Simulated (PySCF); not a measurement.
# AlCl2F (SMILES [F][Al]([Cl])[Cl]): r2SCAN/6-311+G(d,p)

Aim: the vertical ionisation energy of AlCl2F at r2SCAN/6-311+G**, from 2 runs. 

Program for the calculation: PySCF 2.14.0.

### 1 The structure to begin with

AlCl2F: 4 atoms, total charge 0, spin state singlet. As SMILES, `[F][Al]([Cl])[Cl]`. The coordinates come from a PBE0-D4/def2-TZVP relaxation.

Bond lengths: F1–Al2 1.633 Å, Al2–Cl3 2.065 Å, Al2–Cl4 2.065 Å. Angles: F1–Al2–Cl3 119.2°, F1–Al2–Cl4 119.2°, Cl3–Al2–Cl4 121.5°.

### 2 The energy at r2SCAN/6-311+G(d,p)

calc.py

```python
from pyscf import gto, dft

molecule = gto.M(
    atom='''
F      0.165200     0.733629     3.179181
Al     0.009071     0.040686     0.176878
Cl     2.311211    -2.765973    -1.253739
Cl    -2.485500     1.991639    -2.102339
''',
    unit='bohr',
    basis='6-311+g**',
    charge=0,
    spin=0,
    verbose=4,
    max_memory=1860,
)

mf = dft.RKS(molecule)
mf.xc = 'r2scan'
mf.conv_tol = 1e-10
mf.grids.level = 4
mf.kernel()
if not mf.converged:
    mf = mf.newton().run(mf.mo_coeff, mf.mo_occ)

etot = mf.e_tot
print('E = %.10f Eh' % etot)
```

Run with:

```
$ OMP_NUM_THREADS=1 python calc.py
```

What it wrote:

```text
PySCF version 2.14.0

[INPUT] num. atoms = 4
[INPUT] num. electrons = 56
[INPUT] charge = 0
[INPUT] spin (= nelec alpha-beta = 2S) = 0
[INPUT] symmetry False subgroup None
[INPUT] Mole.unit = bohr
[INPUT] Symbol           X                Y                Z      unit          X                Y                Z       unit  Magmom
[INPUT]  1 F      0.087420075244   0.388219748070   1.682350134590 AA    0.165200000000   0.733629000000   3.179181000000 Bohr   0.0
[INPUT]  2 Al     0.004800166480   0.021530104003   0.093599806713 AA    0.009071000000   0.040686000000   0.176878000000 Bohr   0.0
[INPUT]  3 Cl     1.223040190828  -1.463689877620  -0.663450107242 AA    2.311211000000  -2.765973000000  -1.253739000000 Bohr   0.0
[INPUT]  4 Cl    -1.315269957742   1.053929971179  -1.112509888428 AA   -2.485500000000   1.991639000000  -2.102339000000 Bohr   0.0

nuclear repulsion = 244.295361459194
number of shells = 52
number of NR pGTOs = 188
number of NR cGTOs = 112
basis = 6-311+g**
ecp = {}

******** <class 'pyscf.dft.rks.RKS'> ********
method = RKS
initial guess = minao
damping factor = 0
level_shift factor = 0
DIIS = <class 'pyscf.scf.diis.CDIIS'>
diis_start_cycle = 1
diis_space = 8
diis_damp = 0
SCF conv_tol = 1e-10
SCF conv_tol_grad = None
SCF max_cycles = 50
direct_scf = True
direct_scf_tol = 1e-13
XC library pyscf.dft.libxc version 7.0.0
    S. Lehtola, C. Steigemann, M. J.T. Oliveira, and M. A.L. Marques.,  SoftwareX 7, 1–5 (2018)
XC functionals = r2scan
    J. W. Furness, A. D. Kaplan, J. Ning, J. P. Perdew, and J. Sun.,  J. Phys. Chem. Lett. 11, 8208-8215 (2020)
    J. W. Furness, A. D. Kaplan, J. Ning, J. P. Perdew, and J. Sun.,  J. Phys. Chem. Lett. 11, 9248-9248 (2020)
    J. W. Furness, A. D. Kaplan, J. Ning, J. P. Perdew, and J. Sun.,  J. Phys. Chem. Lett. 11, 8208-8215 (2020)
    J. W. Furness, A. D. Kaplan, J. Ning, J. P. Perdew, and J. Sun.,  J. Phys. Chem. Lett. 11, 9248-9248 (2020)
radial grids:
    Treutler-Ahlrichs [JCP 102, 346 (1995); DOI:10.1063/1.469408] (M4) radial grids

becke partition: Becke, JCP 88, 2547 (1988); DOI:10.1063/1.454033
pruning grids: <function nwchem_prune>
grids dens level: 4
symmetrized grids: False
atomic radii adjust function: <function treutler_atomic_radii_adjust>
small_rho_cutoff = 0
Set gradient conv threshold to 1e-05
Initial guess from minao.
tot grids = 114912
init E= -1262.97375962279
  HOMO = -0.362544747799415  LUMO = -0.0902540022012728  gap/eV = 7.40941
cycle= 1 E= -1262.72574314392  delta_E= 0.248  |g|= 0.716  |ddm|= 2.14
  HOMO = -0.238689630953847  LUMO = -0.0691887407097802  gap/eV = 4.61235
cycle= 2 E= -1262.4487969067  delta_E= 0.277  |g|= 1.49  |ddm|= 1.56
  HOMO = -0.301543835789623  LUMO = -0.0740473447605466  gap/eV = 6.19049
cycle= 3 E= -1262.81166773534  delta_E= -0.363  |g|= 0.15  |ddm|= 1.08
  HOMO = -0.322802675304281  LUMO = -0.0745463648439454  gap/eV = 6.75540
cycle= 4 E= -1262.81610618829  delta_E= -0.00444  |g|= 0.0666  |ddm|= 0.217
  HOMO = -0.31904462415666  LUMO = -0.0762181994336816  gap/eV = 6.60764
cycle= 5 E= -1262.81703812378  delta_E= -0.000932  |g|= 0.0118  |ddm|= 0.0922
  HOMO = -0.318056521477213  LUMO = -0.0750037884012808  gap/eV = 6.61380
cycle= 6 E= -1262.8170702464  delta_E= -3.21e-05  |g|= 0.00366  |ddm|= 0.0223
  HOMO = -0.318107218189579  LUMO = -0.0752335492777049  gap/eV = 6.60893
cycle= 7 E= -1262.81707321654  delta_E= -2.97e-06  |g|= 0.000306  |ddm|= 0.00501
  HOMO = -0.318092331333379  LUMO = -0.0752193978077988  gap/eV = 6.60891
cycle= 8 E= -1262.8170732275  delta_E= -1.1e-08  |g|= 7.59e-05  |ddm|= 0.000295
  HOMO = -0.318102156357401  LUMO = -0.0752214248201196  gap/eV = 6.60912
cycle= 9 E= -1262.81707322859  delta_E= -1.09e-09  |g|= 1.09e-05  |ddm|= 8.67e-05
  HOMO = -0.318102317091477  LUMO = -0.0752216464668545  gap/eV = 6.60912
cycle= 10 E= -1262.81707322861  delta_E= -2.18e-11  |g|= 1.85e-06  |ddm|= 1.25e-05
  HOMO = -0.318102360523269  LUMO = -0.0752215509779561  gap/eV = 6.60912
Extra cycle  E= -1262.81707322861  delta_E= 6.82e-13  |g|= 2.43e-06  |ddm|= 5.8e-06
converged SCF energy = -1262.81707322861
E = -1262.8170732286 Eh
```

It took 22 s on 1 thread of Arm Neoverse V2, shared host; peak memory 0.62 GiB.

### 3 The doublet cation at the same level

run.py

```python
from pyscf import gto, dft

mol = gto.M(
    atom='''
F      0.165200     0.733629     3.179181
Al     0.009071     0.040686     0.176878
Cl     2.311211    -2.765973    -1.253739
Cl    -2.485500     1.991639    -2.102339
''',
    basis='6-311+g**',
    charge=1,
    verbose=3,
    max_memory=1860,
    spin=1,
    unit='bohr',
)

calc0 = dft.UKS(mol, xc='r2scan')
calc0.grids.level = 4
calc0.conv_tol = 1e-10
calc0.kernel()
if not calc0.converged:
    calc0 = calc0.newton().run(calc0.mo_coeff, calc0.mo_occ)

e_tot = calc0.e_tot
print('Final energy', e_tot)
```

Run with:

```
$ OMP_NUM_THREADS=1 python run.py
```

What it wrote:

```text
WARN: HOMO -0.36254474779942 >= LUMO -0.362544747799414

converged SCF energy = -1262.38518653869  <S^2> = 0.75375155  2S+1 = 2.003748
Final energy -1262.3851865386916
```

It took 56 s on 1 thread of Arm Neoverse V2, shared host; peak memory 0.63 GiB.

### 4 What came out

Level: r2SCAN/6-311+G**.

```
                                          quantity           value
                      singlet AlCl2F: total energy  -1262.81707 Eh
                     singlet AlCl2F: dipole moment          0.40 D
                       singlet AlCl2F: HOMO energy        -8.66 eV
                       singlet AlCl2F: LUMO energy        -2.05 eV
                     singlet AlCl2F: HOMO–LUMO gap         6.61 eV
                      doublet cation: total energy  -1262.38519 Eh
doublet cation: HOMO energy (highest over α and β)       -15.37 eV
 doublet cation: LUMO energy (lowest over α and β)       -14.80 eV
                              doublet cation: ⟨S²⟩           0.754
vertical ionisation energy (to the doublet cation)       11.752 eV
```

The vertical ionisation energy comes to 11.75 eV (271 kcal/mol). −ε(HOMO) before ionisation, 8.66 eV, is 3.10 eV below this ionisation energy. Mulliken charges (singlet AlCl2F) run from -0.24 on F1 to +0.52 on Al2; in a basis this large or diffuse they mean little.
